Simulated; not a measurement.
**C2H7InO2: one molecule under many settings**

Aim: run C2H7InO2 under a spread of inputs, and see what each costs and gives.

The runs use an electronic-structure code, Gaussian basis; the settings change from run to run.

## 1. The geometry

The geometry comes from an earlier relaxation with PBE0-D4 in a triple-zeta def2 set; it is a stationary point, not always the lowest conformer. In takes a core potential in def2 sets; no spin-orbit term is included.

SMILES `C[CH2][In]([OH])[OH]`, 12 atoms, charge 0, spin multiplicity 1.

Atoms are counted from 1 here; the program's logs count them from 0.

Bond lengths: C1–C2 1.524 Å, C1–H6 1.095 Å, C1–H7 1.092 Å, C1–H8 1.092 Å, C2–In3 2.139 Å, C2–H9 1.092 Å, C2–H10 1.092 Å, In3–O4 1.994 Å, In3–O5 1.994 Å, O4–H11 0.960 Å, O5–H12 0.960 Å. Angles: C2–C1–H6 110.6°, C2–C1–H7 112.1°, C2–C1–H8 112.1°, H6–C1–H7 107.1°, H6–C1–H8 107.1°, H7–C1–H8 107.5°, C1–C2–In3 113.6°, C1–C2–H9 111.1°, C1–C2–H10 111.1°, In3–C2–H9 106.6°, In3–C2–H10 106.6°, H9–C2–H10 107.5°, C2–In3–O4 124.0°, C2–In3–O5 124.1°, O4–In3–O5 111.9°, In3–O4–H11 113.7°, In3–O5–H12 113.7°.

## 2. B97M-V/STO-3G

This run has multiplicity 3, relativity set to none.

File in.yaml:

```yaml
crystal:
  periodic: [false, false, false]
  atoms:
    - {symbol: C, position_ang: [-1.687152, 0.684007, -0.715952]}
    - {symbol: C, position_ang: [-0.233114, 1.082588, -0.490781]}
    - {symbol: In, position_ang: [0.942115, -0.450968, 0.425923]}
    - {symbol: O, position_ang: [1.112485, -0.697415, 2.397360]}
    - {symbol: O, position_ang: [1.971086, -1.825965, -0.587363]}
    - {symbol: H, position_ang: [-2.243098, 1.502028, -1.184700]}
    - {symbol: H, position_ang: [-2.196394, 0.443425, 0.220066]}
    - {symbol: H, position_ang: [-1.777714, -0.184293, -1.372655]}
    - {symbol: H, position_ang: [-0.161988, 1.959020, 0.156189]}
    - {symbol: H, position_ang: [0.257259, 1.330158, -1.434116]}
    - {symbol: H, position_ang: [1.661810, -1.443822, 2.646426]}
    - {symbol: H, position_ang: [2.431502, -2.453864, -0.026398]}
basis:
  gaussian: {orbitals: STO-3G}
magnetization: {spin_polarized: true, initial_magnetization: 2}
hamiltonian: {xc: {name: B97M-V}, pseudopotentials: {relativity: none}}
```

Run with:

```
$ dft run in.yaml --threads 4 --pin off --events-out ev --progress --plain --max-ram 10444MiB
```

The program printed:

```text
Functional definition: B97M-V
  name "B97M-V"
  cite "Mardirossian & Head-Gordon, J. Chem. Phys. 142, 074111 (2015) doi:10.1063/1.4907719"
  cite "Becke, J. Chem. Phys. 107, 8554 (1997) doi:10.1063/1.475007"
  cite "Vydrov & Van Voorhis, J. Chem. Phys. 133, 244103 (2010) doi:10.1063/1.3521275"
  # Of w^i u^j: cxij and so on, Table III.
  parameter cx00 = 1.000
  parameter cx01 = 1.308
  parameter cx02 = 1.901
  parameter cx10 = 0.416
  parameter cx11 = 3.070
  parameter css00 = 1.000
  parameter css02 = -1.855
  parameter css10 = -5.668
  parameter css32 = -20.497
  parameter css42 = -20.364
  parameter cos00 = 1.000
  parameter cos01 = 1.573
  parameter cos03 = -6.298
  parameter cos10 = 2.535
  parameter cos32 = -6.427
  parameter b = 6.0
  parameter c = 0.01
  gx(w, u) = cx00 + cx01*u + cx02*u^2 + (cx10 + cx11*u)*w
  gss(w, u) = css00 + css02*u^2 + css10*w + (css32*w^3 + css42*w^4)*u^2
  gos(w, u) = cos00 + cos01*u + cos03*u^3 + cos10*w + cos32*w^3*u^2
  exchange = spin_sum(e_x_unif_s*gx(b97_w, b97_u_x))
  correlation = spin_sum(e_c_pw_mod_same_spin*gss(b97_w, b97_u_same))
      + integral(e_c_pw_mod_opposite_spin*gos(b97_w_opposite, b97_u_opposite)) + vv10(b, c)
752 factors; integrals over basis functions are off by at most 7.3e-5 eV
mean field evaluation 1: about -160868.5654 eV, gradient 3.5e1 eV
mean field evaluation 2: about -160848.5951 eV, gradient 6.1e1 eV
mean field evaluation 4: about -160877.7596 eV, gradient 1.9e1 eV
mean field evaluation 8: about -160880.4480 eV, gradient 2.4e0 eV
mean field evaluation 16: about -160880.3941 eV, gradient 1.5e-1 eV
mean field evaluation 32: about -160879.4826 eV, gradient 4.7e0 eV
mean field evaluation 64: about -160879.8149 eV, gradient 1.0e0 eV
mean field -160880.43421789 eV, -5912.2469088324 hartree, gradient 8.4e-6 eV, S^2 2.010256; 8 other end points of the search recorded, 0 dependent functions left out
reference -160880.43425801 eV, -5912.2469103069 hartree; 43, 41 occupied and 11, 13 virtual orbitals, 752 factors
Total energy: -160880.43425801 eV, -5912.2469103069 hartree
```

Run time: 22 s. Hardware: 4 threads of Arm Neoverse V1, shared host; peak memory 0.34 GiB.

⟨S²⟩ 2.010.

## 3. B2PLYP/def2-TZVPP

Set apart from the defaults: charge -1, multiplicity 2, finite nuclei, the search for lower states set to off.

in.yaml, as its differences from that of step 2:

```diff
@@ -16,4 +16,7 @@
 basis:
-  gaussian: {orbitals: STO-3G}
-magnetization: {spin_polarized: true, initial_magnetization: 2}
-hamiltonian: {xc: {name: B97M-V}, pseudopotentials: {relativity: none}}
+  gaussian: {orbitals: def2-TZVPP, nuclear_model: gaussian}
+total_charge: -1
+magnetization: {spin_polarized: true, initial_magnetization: 1}
+hamiltonian: {xc: {name: B2PLYP}}
+scf: {lower_state_search: off}
+output: {forces: true}
```

The command is unchanged.

The program printed:

```text
Functional definition: B2PLYP
  name "B2PLYP"
  cite "Grimme, J. Chem. Phys. 124, 034108 (2006) doi:10.1063/1.2148954"
  cite "Becke, Phys. Rev. A 38, 3098 (1988) doi:10.1103/PhysRevA.38.3098"
  cite "Lee, Yang & Parr, Phys. Rev. B 37, 785 (1988) doi:10.1103/PhysRevB.37.785"
  parameter a = 0.53
  parameter c = 0.27
  exchange = (1 - a)*b88_x + a*exact_x
  correlation = (1 - c)*lyp_c + c*(mp2_os + mp2_ss)
these checks for a lower state are left out or cut short: starts, cluster_reference, orbital_swaps, neighbouring_geometries, increment
1803 factors; integrals over basis functions are off by at most 8.3e-4 eV
mean field evaluation 1: about -11431.1494 eV, gradient 4.3e1 eV
mean field evaluation 2: about -11431.2100 eV, gradient 4.3e1 eV
mean field evaluation 4: about -11438.2315 eV, gradient 5.0e0 eV
mean field evaluation 8: about -11438.3497 eV, gradient 4.6e-1 eV
mean field evaluation 16: about -11438.3536 eV, gradient 4.8e-2 eV
mean field evaluation 32: about -11438.3570 eV, gradient 1.3e-5 eV
mean field -11438.35701499 eV, -420.3518671041 hartree, gradient 2.9e-6 eV, S^2 0.755422; 0 other end points of the search recorded, 0 dependent functions left out
8 core orbitals not correlated: weight in the atoms' cores, before any rotation towards them, 1.000 or more for the frozen orbitals, at most 0.000 for the correlated occupied ones
reference -11438.35723297 eV, -420.3518751148 hartree; 21, 20 occupied and 243, 244 virtual orbitals, 1803 factors
second order -38.42506414 eV of doubles, -0.00000000 eV of singles
the calculation of the forces begins
Total energy: -11448.73200029 eV, -420.7331407815 hartree
Atom 0 at    -1.687152     0.684007    -0.715952 Å, force     0.023087     0.187881    -0.065611 eV/Å
Atom 1 at    -0.233114     1.082588    -0.490781 Å, force     0.052156     1.624906    -0.606174 eV/Å
Atom 2 at     0.942115    -0.450968     0.425923 Å, force    -1.730859    -2.486140     0.444391 eV/Å
Atom 3 at     1.112485    -0.697415     2.397360 Å, force     0.260330     1.261469     1.630191 eV/Å
Atom 4 at     1.971086    -1.825965    -0.587363 Å, force     1.213464     0.009692    -1.687093 eV/Å
Atom 5 at    -2.243098     1.502028    -1.184700 Å, force    -0.044646    -0.091346     0.022505 eV/Å
Atom 6 at    -2.196394     0.443425     0.220066 Å, force     0.063934    -0.105428     0.022832 eV/Å
Atom 7 at    -1.777714    -0.184293    -1.372655 Å, force     0.050665    -0.084447     0.082663 eV/Å
Atom 8 at    -0.161988     1.959020     0.156189 Å, force    -0.137499     0.275022    -0.020310 eV/Å
Atom 9 at     0.257259     1.330158    -1.434116 Å, force    -0.080969     0.184129    -0.212047 eV/Å
Atom 10 at     1.661810    -1.443822     2.646426 Å, force     0.253769    -0.504694    -0.115168 eV/Å
Atom 11 at     2.431502    -2.453864    -0.026398 Å, force     0.076568    -0.271043     0.503822 eV/Å
Dipole moment:     0.077436     1.089586    -0.387292 e Å
Checks for a lower state left out: starts, cluster_reference, orbital_swaps, neighbouring_geometries, increment
```

Wall time 62 s (4 threads of Arm Neoverse V1, shared host); peak memory 1.4 GiB.

Largest force 3.062 eV/Å, ⟨S²⟩ 0.755.

## 4. RPBE/def2-TZVPP

Options: atoms shaken by 0.08 Å, D4 dispersion, relativity set to scalar, the search for lower states set to off.

File in.yaml:

```yaml
crystal:
  periodic: [false, false, false]
  atoms:
    - {symbol: C, position_ang: [-1.723997, 0.563111, -0.801201]}
    - {symbol: C, position_ang: [-0.153292, 1.096132, -0.636739]}
    - {symbol: In, position_ang: [0.913376, -0.425701, 0.422163]}
    - {symbol: O, position_ang: [1.159558, -0.512967, 2.493875]}
    - {symbol: O, position_ang: [2.058186, -1.857201, -0.711745]}
    - {symbol: H, position_ang: [-2.166515, 1.537111, -1.168212]}
    - {symbol: H, position_ang: [-2.216191, 0.155813, 0.179481]}
    - {symbol: H, position_ang: [-1.933427, -0.119344, -1.297607]}
    - {symbol: H, position_ang: [-0.136849, 2.016585, 0.123062]}
    - {symbol: H, position_ang: [0.302199, 1.353158, -1.371850]}
    - {symbol: H, position_ang: [1.674198, -1.228566, 2.660897]}
    - {symbol: H, position_ang: [2.463380, -2.503842, -0.105109]}
basis:
  gaussian: {orbitals: def2-TZVPP}
hamiltonian: {xc: {name: RPBE}, dispersion: d4, pseudopotentials: {relativity: scalar}}
scf: {lower_state_search: off}
output: {forces: true}
```

Launched as before.

The program printed:

```text
Functional definition: RPBE
  name "RPBE"
  cite "Hammer, Hansen & Nørskov, Phys. Rev. B 59, 7413 (1999) doi:10.1103/PhysRevB.59.7413"
  cite "Perdew, Burke & Ernzerhof, Phys. Rev. Lett. 77, 3865 (1996) doi:10.1103/PhysRevLett.77.3865"
  parameter kappa = 0.804
  parameter beta = 0.06672455060314922
  exchange = rpbe_x(kappa = kappa, mu = beta*pi^2/3)
  correlation = pbe_c(beta = beta)
these checks for a lower state are left out or cut short: stability, starts, cluster_reference, orbital_swaps, neighbouring_geometries, increment
1463 factors; their error is unknown
mean field evaluation 1: about -11432.9464 eV, gradient 1.2e2 eV
mean field evaluation 2: about -11282.4704 eV, gradient 2.6e2 eV
mean field evaluation 4: about -11458.9116 eV, gradient 3.6e1 eV
mean field evaluation 8: about -11461.8024 eV, gradient 9.6e-1 eV
mean field evaluation 16: about -11461.7814 eV, gradient 1.2e-3 eV
mean field -11461.78140539 eV, -421.2126975737 hartree, gradient 8.8e-6 eV, S^2 0.000000; 0 other end points of the search recorded, 0 dependent functions left out
the calculation of the forces begins
reference -11461.78147688 eV, -421.2127002009 hartree; 28, 28 occupied and 244, 244 virtual orbitals, 1463 factors
Total energy: -11462.47668337 eV, -421.2382485682 hartree
Relativity: scalar
Atom 0 at    -1.723997     0.563111    -0.801201 Å, force     3.772371    12.617106     9.553827 eV/Å
Atom 1 at    -0.153292     1.096132    -0.636739 Å, force    -7.198328    -2.637745    11.142230 eV/Å
Atom 2 at     0.913376    -0.425701     0.422163 Å, force     1.282133    -0.866605     0.080402 eV/Å
Atom 3 at     1.159558    -0.512967     2.493875 Å, force    -2.800505     3.619847    -1.776231 eV/Å
Atom 4 at     2.058186    -1.857201    -0.711745 Å, force    -0.665464     0.668126     0.810003 eV/Å
Atom 5 at    -2.166515     1.537111    -1.168212 Å, force    -0.505465    -1.200242     0.477117 eV/Å
Atom 6 at    -2.216191     0.155813     0.179481 Å, force     0.955760     1.542599    -0.836164 eV/Å
Atom 7 at    -1.933427    -0.119344    -1.297607 Å, force    -2.428675   -11.182862    -9.471056 eV/Å
Atom 8 at    -0.136849     2.016585     0.123062 Å, force    -0.285146    -1.779139    -1.404244 eV/Å
Atom 9 at     0.302199     1.353158    -1.371850 Å, force     5.206206     2.889282    -9.579929 eV/Å
Atom 10 at     1.674198    -1.228566     2.660897 Å, force     2.717149    -3.760610     1.064671 eV/Å
Atom 11 at     2.463380    -2.503842    -0.105109 Å, force    -0.050037     0.090241    -0.060625 eV/Å
Dipole moment:    -0.288876     0.129088    -0.096121 e Å
Checks for a lower state left out: stability, starts, cluster_reference, orbital_swaps, neighbouring_geometries, increment
```

Run time: 2.8 s. Hardware: 4 threads of Arm Neoverse V1, shared host; peak memory 0.35 GiB.

Largest force 16.270 eV/Å, dipole 1.59 D.

## 5. wB97X/def2-SVP

Set apart from the defaults: charge -1, multiplicity 2, atoms shaken by 0.03 Å, density fitting with def2-universal-jkfit.

File in.yaml:

```yaml
crystal:
  periodic: [false, false, false]
  atoms:
    - {symbol: C, position_ang: [-1.690771, 0.655740, -0.758718]}
    - {symbol: C, position_ang: [-0.219138, 1.082848, -0.552915]}
    - {symbol: In, position_ang: [0.919403, -0.462419, 0.399184]}
    - {symbol: O, position_ang: [1.138879, -0.699038, 2.454445]}
    - {symbol: O, position_ang: [2.020757, -1.822508, -0.589187]}
    - {symbol: H, position_ang: [-2.218340, 1.500547, -1.216716]}
    - {symbol: H, position_ang: [-2.176785, 0.459880, 0.248638]}
    - {symbol: H, position_ang: [-1.762082, -0.181621, -1.372988]}
    - {symbol: H, position_ang: [-0.120860, 1.992040, 0.177700]}
    - {symbol: H, position_ang: [0.289410, 1.340607, -1.390857]}
    - {symbol: H, position_ang: [1.678550, -1.431144, 2.626788]}
    - {symbol: H, position_ang: [2.404540, -2.518812, -0.066072]}
basis:
  gaussian: {orbitals: def2-SVP, fitting: {mean_field: def2-universal-jkfit}}
total_charge: -1
magnetization: {spin_polarized: true, initial_magnetization: 1}
hamiltonian: {xc: {name: wB97X}}
```

Launched as before.

The program printed:

```text
Functional definition: wB97X
  name "wB97X"
  cite "Chai & Head-Gordon, J. Chem. Phys. 128, 084106 (2008) doi:10.1063/1.2834918"
  cite "Becke, J. Chem. Phys. 107, 8554 (1997) doi:10.1063/1.475007"
  parameter omega = 0.3/bohr
  parameter cx = 0.157706
  parameter cx1 = 0.726479
  parameter cx2 = 1.04760
  parameter cx3 = -5.70635
  parameter cx4 = 13.2794
  parameter css1 = -4.33879
  parameter css2 = 18.2308
  parameter css3 = -31.7430
  parameter css4 = 17.2901
  parameter cos1 = 2.37031
  parameter cos2 = -11.3995
  parameter cos3 = 6.58405
  parameter cos4 = -3.78132
  # The coefficients of nought are those of the uniform gas.
  exchange = spin_sum(e_x_unif_sr(omega)*poly(b97_u_x, 1 - cx, cx1, cx2, cx3, cx4)) + cx*exact_x_sr(omega)
      + exact_x_lr(omega)
  correlation = spin_sum(e_c_pw_same_spin*poly(b97_u_same, 1, css1, css2, css3, css4))
      + integral(e_c_pw_opposite_spin*poly(b97_u_opposite, 1, cos1, cos2, cos3, cos4))
648 factors; integrals over basis functions are off by at most 2.7e-1 eV
648 factors; integrals over basis functions are off by at most 3.8e-7 eV
mean field evaluation 1: about -11443.7596 eV, gradient 3.7e1 eV
mean field evaluation 2: about -11442.2893 eV, gradient 4.5e1 eV
mean field evaluation 4: about -11449.5166 eV, gradient 1.6e0 eV
mean field evaluation 8: about -11449.5385 eV, gradient 2.7e-1 eV
mean field evaluation 16: about -11449.5839 eV, gradient 8.5e-2 eV
mean field evaluation 32: about -11449.5841 eV, gradient 2.0e-5 eV
mean field -11449.58409431 eV, -420.7644546589 hartree, gradient 4.8e-6 eV, S^2 0.755547; 2 other end points of the search recorded, 0 dependent functions left out
reference -11449.58405846 eV, -420.7644533416 hartree; 29, 28 occupied and 88, 89 virtual orbitals, 648 factors
Total energy: -11449.58405846 eV, -420.7644533416 hartree
```

It took 13 s on 4 threads of Arm Neoverse V1, shared host; peak memory 0.57 GiB.

⟨S²⟩ 0.756.

## 6. B2GP-PLYP/STO-3G

File in.yaml:

```yaml
crystal:
  periodic: [false, false, false]
  atoms:
    - {symbol: C, position_ang: [-1.687152, 0.684007, -0.715952]}
    - {symbol: C, position_ang: [-0.233114, 1.082588, -0.490781]}
    - {symbol: In, position_ang: [0.942115, -0.450968, 0.425923]}
    - {symbol: O, position_ang: [1.112485, -0.697415, 2.397360]}
    - {symbol: O, position_ang: [1.971086, -1.825965, -0.587363]}
    - {symbol: H, position_ang: [-2.243098, 1.502028, -1.184700]}
    - {symbol: H, position_ang: [-2.196394, 0.443425, 0.220066]}
    - {symbol: H, position_ang: [-1.777714, -0.184293, -1.372655]}
    - {symbol: H, position_ang: [-0.161988, 1.959020, 0.156189]}
    - {symbol: H, position_ang: [0.257259, 1.330158, -1.434116]}
    - {symbol: H, position_ang: [1.661810, -1.443822, 2.646426]}
    - {symbol: H, position_ang: [2.431502, -2.453864, -0.026398]}
basis:
  gaussian: {orbitals: STO-3G}
hamiltonian: {xc: {name: B2GP-PLYP}}
output: {forces: true}
```

Same command.

The program printed:

```text
Functional definition: B2GP-PLYP
  name "B2GP-PLYP"
  cite "Karton, Tarnopolsky, Lamère, Schatz & Martin, J. Phys. Chem. A 112, 12868 (2008) doi:10.1021/jp801805p"
  cite "Becke, Phys. Rev. A 38, 3098 (1988) doi:10.1103/PhysRevA.38.3098"
  cite "Lee, Yang & Parr, Phys. Rev. B 37, 785 (1988) doi:10.1103/PhysRevB.37.785"
  parameter a = 0.65
  parameter c = 0.36
  exchange = (1 - a)*b88_x + a*exact_x
  correlation = (1 - c)*lyp_c + c*(mp2_os + mp2_ss)
752 factors; integrals over basis functions are off by at most 7.3e-5 eV
mean field evaluation 1: about -160857.7343 eV, gradient 3.1e1 eV
mean field evaluation 2: about -160857.7753 eV, gradient 3.1e1 eV
mean field evaluation 4: about -160861.6629 eV, gradient 1.6e0 eV
mean field evaluation 8: about -160861.6720 eV, gradient 2.9e-2 eV
mean field evaluation 16: about -160861.6720 eV, gradient 3.7e-6 eV
mean field -160861.67203047 eV, -5911.5574111622 hartree, gradient 3.7e-6 eV, S^2 0.000000; 0 other end points of the search recorded, 0 dependent functions left out
22 core orbitals not correlated: weight in the atoms' cores, before any rotation towards them, 1.000 or more for the frozen orbitals, at most 0.000 for the correlated occupied ones
reference -160861.67213232 eV, -5911.5574149051 hartree; 20, 20 occupied and 12, 12 virtual orbitals, 752 factors
second order -7.22353664 eV of doubles, -0.00000000 eV of singles
the calculation of the forces begins
Total energy: -160864.27260551 eV, -5911.6529805322 hartree
Atom 0 at    -1.687152     0.684007    -0.715952 Å, force    -0.739596     0.185932    -0.270764 eV/Å
Atom 1 at    -0.233114     1.082588    -0.490781 Å, force     2.047918    -1.345522     1.073375 eV/Å
Atom 2 at     0.942115    -0.450968     0.425923 Å, force     1.000840    -1.452335     0.838304 eV/Å
Atom 3 at     1.112485    -0.697415     2.397360 Å, force    -2.370249     3.221435    -2.150945 eV/Å
Atom 4 at     1.971086    -1.825965    -0.587363 Å, force    -2.491149     3.374989    -1.741544 eV/Å
Atom 5 at    -2.243098     1.502028    -1.184700 Å, force    -0.259431     0.161762    -0.131453 eV/Å
Atom 6 at    -2.196394     0.443425     0.220066 Å, force    -0.109838    -0.053020     0.255904 eV/Å
Atom 7 at    -1.777714    -0.184293    -1.372655 Å, force     0.003931    -0.222894    -0.173716 eV/Å
Atom 8 at    -0.161988     1.959020     0.156189 Å, force    -0.248529     0.378444    -0.062034 eV/Å
Atom 9 at     0.257259     1.330158    -1.434116 Å, force    -0.184279     0.280545    -0.313815 eV/Å
Atom 10 at     1.661810    -1.443822     2.646426 Å, force     1.978444    -2.665916     0.280166 eV/Å
Atom 11 at     2.431502    -2.453864    -0.026398 Å, force     1.371937    -1.863419     2.396522 eV/Å
Dipole moment:     0.144674    -0.142430     0.094572 e Å
```

Wall time 2.5 s (4 threads of Arm Neoverse V1, shared host).

Largest force 4.542 eV/Å, dipole 1.08 D.

## 7. BLYP/def2-TZVPP

This run has charge +1, multiplicity 2, high accuracy.

in.yaml, as its differences from that of step 6:

```diff
@@ -16,4 +16,7 @@
 basis:
-  gaussian: {orbitals: STO-3G}
-hamiltonian: {xc: {name: B2GP-PLYP}}
+  gaussian: {orbitals: def2-TZVPP}
+total_charge: 1
+magnetization: {spin_polarized: true, initial_magnetization: 1}
+hamiltonian: {xc: {name: BLYP}}
+accuracy: high
 output: {forces: true}
```

Launched as before.

The program printed:

```text
Functional definition: BLYP
  name "BLYP"
  cite "Becke, Phys. Rev. A 38, 3098 (1988) doi:10.1103/PhysRevA.38.3098"
  cite "Lee, Yang & Parr, Phys. Rev. B 37, 785 (1988) doi:10.1103/PhysRevB.37.785"
  parameter beta = 0.0042
  parameter a = 0.04918
  parameter b = 0.132
  parameter c = 0.2533
  parameter d = 0.349
  exchange = b88_x(beta = beta)
  correlation = lyp_c(a = a, b = b, c = c, d = d)
5011 factors; integrals over basis functions are off by at most 3.2e-8 eV
mean field evaluation 1: about -11405.4350 eV, gradient 1.1e2 eV
mean field evaluation 2: about -11142.2047 eV, gradient 2.0e2 eV
mean field evaluation 4: about -11439.5267 eV, gradient 3.9e1 eV
mean field evaluation 8: about -11446.0188 eV, gradient 1.4e1 eV
mean field evaluation 16: about -11447.0510 eV, gradient 6.0e0 eV
mean field evaluation 32: about -11447.1066 eV, gradient 6.3e0 eV
mean field evaluation 64: about -11447.4606 eV, gradient 2.0e-5 eV
mean field evaluation 96: about -11447.3951 eV, gradient 1.0e0 eV
mean field -11447.46060797 eV, -420.6864179753 hartree, gradient 6.0e-8 eV, S^2 0.754767; 16 other end points of the search recorded, 0 dependent functions left out
the calculation of the forces begins
reference -11447.46067814 eV, -420.6864205540 hartree; 28, 27 occupied and 244, 245 virtual orbitals, 5011 factors
Total energy: -11447.46067814 eV, -420.6864205540 hartree
Atom 0 at    -1.687152     0.684007    -0.715952 Å, force     0.649362    -1.009505     0.541530 eV/Å
Atom 1 at    -0.233114     1.082588    -0.490781 Å, force    -1.464585     1.444015    -0.942376 eV/Å
Atom 2 at     0.942115    -0.450968     0.425923 Å, force    -0.082855     0.272433    -0.150680 eV/Å
Atom 3 at     1.112485    -0.697415     2.397360 Å, force    -0.676636     0.436772     0.726448 eV/Å
Atom 4 at     1.971086    -1.825965    -0.587363 Å, force     0.270606     0.090322    -1.028843 eV/Å
Atom 5 at    -2.243098     1.502028    -1.184700 Å, force    -0.102955     0.431240    -0.180661 eV/Å
Atom 6 at    -2.196394     0.443425     0.220066 Å, force    -0.219046     0.160363     0.154235 eV/Å
Atom 7 at    -1.777714    -0.184293    -1.372655 Å, force    -0.094580    -0.007845    -0.277458 eV/Å
Atom 8 at    -0.161988     1.959020     0.156189 Å, force     0.243710    -0.071220     0.464055 eV/Å
Atom 9 at     0.257259     1.330158    -1.434116 Å, force     0.418631    -0.320404    -0.147611 eV/Å
Atom 10 at     1.661810    -1.443822     2.646426 Å, force     0.776805    -0.543495     0.402152 eV/Å
Atom 11 at     2.431502    -2.453864    -0.026398 Å, force     0.281543    -0.882677     0.439210 eV/Å
Dipole moment:    -0.172180     0.093728    -0.080755 e Å
```

It took 62 s on 4 threads of Arm Neoverse V1, shared host; peak memory 2.2 GiB.

Largest force 2.262 eV/Å, ⟨S²⟩ 0.755.

(Part 1 of 2 ends here.)
